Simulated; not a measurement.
# Al3Ru2: how settings move the results, part 2 of 2

The task, for Al3Ru2: test the occupation rule and width.

DFT PBEsol, scalar-relativistic, plane waves, PAW. The steps go on from the part before.

## (12) Occupation rule and width set to cold 0.3 eV

Contents of input.yaml:

```yaml
crystal:
  lattice:
    - [-1.538900875, 1.538900875, 7.14310203]
    - [1.538900875, -1.538900875, 7.14310203]
    - [1.538900875, 1.538900875, -7.14310203]
  atoms:
    - { symbol: Al, position: [0.0, 0.0, 0.0] }
    - { symbol: Al, position: [0.80618462, 0.80618462, 0.0] }
    - { symbol: Al, position: [0.19381538, 0.19381538, 0.0] }
    - { symbol: Ru, position: [0.60586857, 0.60586857, 0.0] }
    - { symbol: Ru, position: [0.39413143, 0.39413143, 0.0] }
basis:
  ecutwfc: 420
kpoints:
  mp_grid: { grid: [16, 16, 16] }
hamiltonian:
  xc: pbesol
scf:
  occupations: { method: cold, width: 0.3 }
output:
  forces: true
  stress: true
  eigenvalues: true
```

Command:

```console
> dft run input.yaml --threads 1 --pin off --max-ram 2560MiB --backend cpu --events-out ev --progress --plain --runs-dir out
```

The program printed, cut to the lines that bear on the results:

```text
Warning: RAYON_NUM_THREADS=1 ignored (pool sized by the plan → 1); use --threads N
[...]
Pseudopotentials: kind: paw
Pseudopotential: Al, paw, valence charge 3, recommended cutoff 420 eV (normal), Al.paw
Pseudopotential: Ru, paw, valence charge 16, recommended cutoff 420 eV (normal), Ru.paw
Functional definition: PBEsol
[...]
Crystal: 5 atoms, lattice volume = 67.666 Å³
Basis set: ecut = 420 eV, 1331 PW (Γ), FFT grids on a1+a3, a2+a3, a3, exchange–correlation on 48×48×100 points (8 copies of the dense FFT grid, shifted against one another)
Bands: 26, of which v1, the nominal top of the filled ones, is band 21 counted from 1 (20 counted from 0)
Symmetry: 16 space group operations
Space group: I4/mmm (ITA 139), of the structure as read, at distance tolerance 4.1e-5 Å
k-points: 349 of 4096
[...]
SCF converged after 6 iterations
Stability not checked: this state was not tested for a lower state beside it, because cold or Methfessel-Paxton smearing, or corrected tetrahedra, fill the levels in a way that the test cannot read (fill_not_monotonic; see scf.lower_state_search)
Free energy (F): -13209.994919 eV
[...]
E sigma→0 (E₀):  -13210.014258 eV
Entropy (-TS):   0.058016 eV (11.603 meV/atom)
Fermi energy:    14.589200 eV
[...]
--- Forces (eV/Å), atoms counted from 1 ---
  atom   1  Al    -0.00000000     0.00000000     0.00000000
  atom   2  Al    -0.00000000     0.00000000     0.04557896
  atom   3  Al     0.00000000    -0.00000000    -0.04557896
  atom   4  Ru     0.00000000    -0.00000000     0.02080885
  atom   5  Ru    -0.00000000     0.00000000    -0.02080885
[...]
--- Stress (GPa, compression-positive) ---
       -1.036146       0.000000       0.000000
        0.000000      -1.036146      -0.000000
        0.000000      -0.000000      -1.465385
  P = ⅓ Tr σ = -1.1792 GPa (-11.792 kbar)
--- Band table (eV; the first three rows and the last of 349) ---
[... band rows left out ...]
[...]
```

Wall time 36 s (1 thread of AMD EPYC (Zen 3), shared host); peak memory 0.69 GiB.

Read-out: -2642.0029 eV/atom at zero smearing, pressure -1.18 GPa, largest force 0.046 eV/Å and no gap on the mesh.

## (13) Occupation rule and width: cold 0.5 eV

input.yaml, as its differences from that of step 12:

```diff
@@ -18,3 +18,3 @@
 scf:
-  occupations: { method: cold, width: 0.3 }
+  occupations: { method: cold, width: 0.5 }
 output:
```

Command:

```console
> dft run input.yaml --threads 1 --pin off --max-ram 2560MiB --backend cpu --events-out ev --progress --plain --runs-dir out
```

The program printed, cut to the lines that bear on the results:

```text
Warning: RAYON_NUM_THREADS=1 ignored (pool sized by the plan → 1); use --threads N
[...]
Pseudopotentials: kind: paw
Pseudopotential: Al, paw, valence charge 3, recommended cutoff 420 eV (normal), Al.paw
Pseudopotential: Ru, paw, valence charge 16, recommended cutoff 420 eV (normal), Ru.paw
Functional definition: PBEsol
[...]
Crystal: 5 atoms, lattice volume = 67.666 Å³
Basis set: ecut = 420 eV, 1331 PW (Γ), FFT grids on a1+a3, a2+a3, a3, exchange–correlation on 48×48×100 points (8 copies of the dense FFT grid, shifted against one another)
Bands: 26, of which v1, the nominal top of the filled ones, is band 21 counted from 1 (20 counted from 0)
Symmetry: 16 space group operations
Space group: I4/mmm (ITA 139), of the structure as read, at distance tolerance 4.1e-5 Å
k-points: 349 of 4096
[...]
SCF converged after 6 iterations
Stability not checked: this state was not tested for a lower state beside it, because cold or Methfessel-Paxton smearing, or corrected tetrahedra, fill the levels in a way that the test cannot read (fill_not_monotonic; see scf.lower_state_search)
Free energy (F): -13209.939605 eV
[...]
E sigma→0 (E₀):  -13210.001150 eV
Entropy (-TS):   0.184635 eV (36.927 meV/atom)
Fermi energy:    14.588511 eV
[...]
--- Forces (eV/Å), atoms counted from 1 ---
  atom   1  Al    -0.00000000     0.00000000     0.00000000
  atom   2  Al    -0.00000000     0.00000000     0.02539968
  atom   3  Al     0.00000000     0.00000000    -0.02539968
  atom   4  Ru     0.00000000     0.00000000     0.00851529
  atom   5  Ru     0.00000000    -0.00000000    -0.00851529
[...]
--- Stress (GPa, compression-positive) ---
       -1.353125       0.000000       0.000000
        0.000000      -1.353125       0.000000
        0.000000      -0.000000      -1.474334
  P = ⅓ Tr σ = -1.3935 GPa (-13.935 kbar)
--- Band table (eV; the first three rows and the last of 349) ---
[... band rows left out ...]
[...]
```

Wall time 42 s (1 thread of AMD EPYC (Zen 3), shared host); peak memory 0.69 GiB.

Result: -2642.0002 eV/atom at zero smearing, pressure -1.39 GPa, largest force 0.025 eV/Å and no gap on the mesh.

## (14) Occupation rule and width: tetrahedron

input.yaml, as its differences from that of step 13:

```diff
@@ -18,3 +18,3 @@
 scf:
-  occupations: { method: cold, width: 0.5 }
+  occupations: { method: tetrahedron }
 output:
```

Command:

```console
> dft run input.yaml --threads 1 --pin off --max-ram 2560MiB --backend cpu --events-out ev --progress --plain --runs-dir out
```

The program printed, cut to the lines that bear on the results:

```text
Warning: output.forces, output.stress, relax.cell or npt_langevin: where a Kohn–Sham band that disperses or a degenerate level is filled in part under the method tetrahedron, the forces or the stress that this run publishes need not agree with its energy (scf.occupations.method in the [...]
Warning: RAYON_NUM_THREADS=1 ignored (pool sized by the plan → 1); use --threads N
[...]
Pseudopotentials: kind: paw
Pseudopotential: Al, paw, valence charge 3, recommended cutoff 420 eV (normal), Al.paw
Pseudopotential: Ru, paw, valence charge 16, recommended cutoff 420 eV (normal), Ru.paw
Functional definition: PBEsol
[...]
Crystal: 5 atoms, lattice volume = 67.666 Å³
Basis set: ecut = 420 eV, 1331 PW (Γ), FFT grids on a1+a3, a2+a3, a3, exchange–correlation on 48×48×100 points (8 copies of the dense FFT grid, shifted against one another)
Bands: 26, of which v1, the nominal top of the filled ones, is band 21 counted from 1 (20 counted from 0)
Symmetry: 16 space group operations
[...]
SCF iter   7: F=-13210.011952 eV  HF=-13210.011952 eV  |F-HF|=3.05e-9  |Δ(HF+E_count)|=   1.47e-7  Δρ=2.96e-6  dr2=5.13e-9  ethr=2.44e-10  ⟨swp⟩=6.0  Hψ=36327  notcnv=0
[...]
SCF converged after 7 iterations
Stability not checked: this state was not tested for a lower state beside it, because cold or Methfessel-Paxton smearing, or corrected tetrahedra, fill the levels in a way that the test cannot read (fill_not_monotonic; see scf.lower_state_search)
Free energy (F): -13210.011952 eV
[...]
E sigma→0 (E₀):  -13210.011952 eV
Entropy (-TS):   -0.000001 eV (-0.000 meV/atom)
Fermi energy:    14.620360 eV
[...]
--- Forces (eV/Å), atoms counted from 1 ---
  atom   1  Al    -0.00000000     0.00000000     0.00000000
  atom   2  Al    -0.00000000     0.00000000     0.02731983
  atom   3  Al    -0.00000000     0.00000000    -0.02731983
  atom   4  Ru     0.00000000     0.00000000    -0.02945106
  atom   5  Ru     0.00000000     0.00000000     0.02945106
[...]
--- Stress (GPa, compression-positive) ---
       -0.929270       0.000000       0.000000
        0.000000      -0.929270       0.000000
        0.000000       0.000000      -1.224414
  P = ⅓ Tr σ = -1.0277 GPa (-10.277 kbar)
--- Band table (eV; the first three rows and the last of 349) ---
[... band rows left out ...]
[...]
```

Run time: 44 s. Hardware: 1 thread of AMD EPYC (Zen 3), shared host; peak memory 0.69 GiB.

This run gives -2642.0024 eV/atom at zero smearing, pressure -1.03 GPa, largest force 0.029 eV/Å and no gap on the mesh. The log warns that forces and stress under tetrahedra may miss the energy's slope.

## (15) What the occupation rule and width changes

ΔE: energy per atom at zero smearing, less that of the base run (16×16×16 mesh through Γ, Gaussian smearing of 0.1 eV). Pressure is positive in compression.

| rule, width (eV) | ΔE (meV/atom) | ΔF, free energy (meV/atom) | pressure (GPa) | largest change of a force component (eV/Å) | SCF cycles | CPU time |
| --- | --- | --- | --- | --- | --- | --- |
| Gaussian 0.1 | 0.00 | 0.00 | -1.03 | 0.000 | 6 | 54 s |
| Gaussian 0.02 | 0.08 | 0.66 | -1.03 | 0.007 | 6 | 43 s |
| Gaussian 0.2 | 0.06 | -1.83 | -1.00 | 0.014 | 6 | 51 s |
| Gaussian 0.3 | 0.58 | -5.18 | -0.92 | 0.034 | 6 | 37 s |
| Fermi–Dirac 0.1 | 0.39 | -3.67 | -0.95 | 0.025 | 6 | 34 s |
| Methfessel–Paxton 0.02 | 0.08 | 0.70 | -1.03 | 0.008 | 6 | 38 s |
| Methfessel–Paxton 0.2 | -0.10 | 0.71 | -1.05 | 0.007 | 6 | 37 s |
| cold 0.01 | 0.08 | 0.70 | -1.03 | 0.008 | 6 | 36 s |
| cold 0.1 | -0.03 | 0.58 | -1.04 | 0.007 | 6 | 35 s |
| cold 0.2 | -0.53 | 1.39 | -1.09 | 0.032 | 6 | 38 s |
| cold 0.3 | -0.09 | 4.39 | -1.18 | 0.050 | 6 | 36 s |
| cold 0.5 | 2.53 | 15.5 | -1.39 | 0.038 | 6 | 42 s |
| tetrahedron | 0.37 | 0.99 | -1.03 | 0.004 | 7 | 44 s |

CPU times come from a shared host, so they are rough.

## (16) What came out

This closing draws on all 2 parts.

```
                                       quantity                      value
largest energy shift, occupation rule and width  2.53 meV/atom at cold 0.5
```

What this shows: Smearing shifts the free energy by as much as 15.5 meV/atom (cold 0.5); extrapolating to zero width leaves 2.53 at most. For the widths that shift F most, the extrapolation takes out most of the shift. In a metal, forces and stress under tetrahedra need not match the slope of their energy.
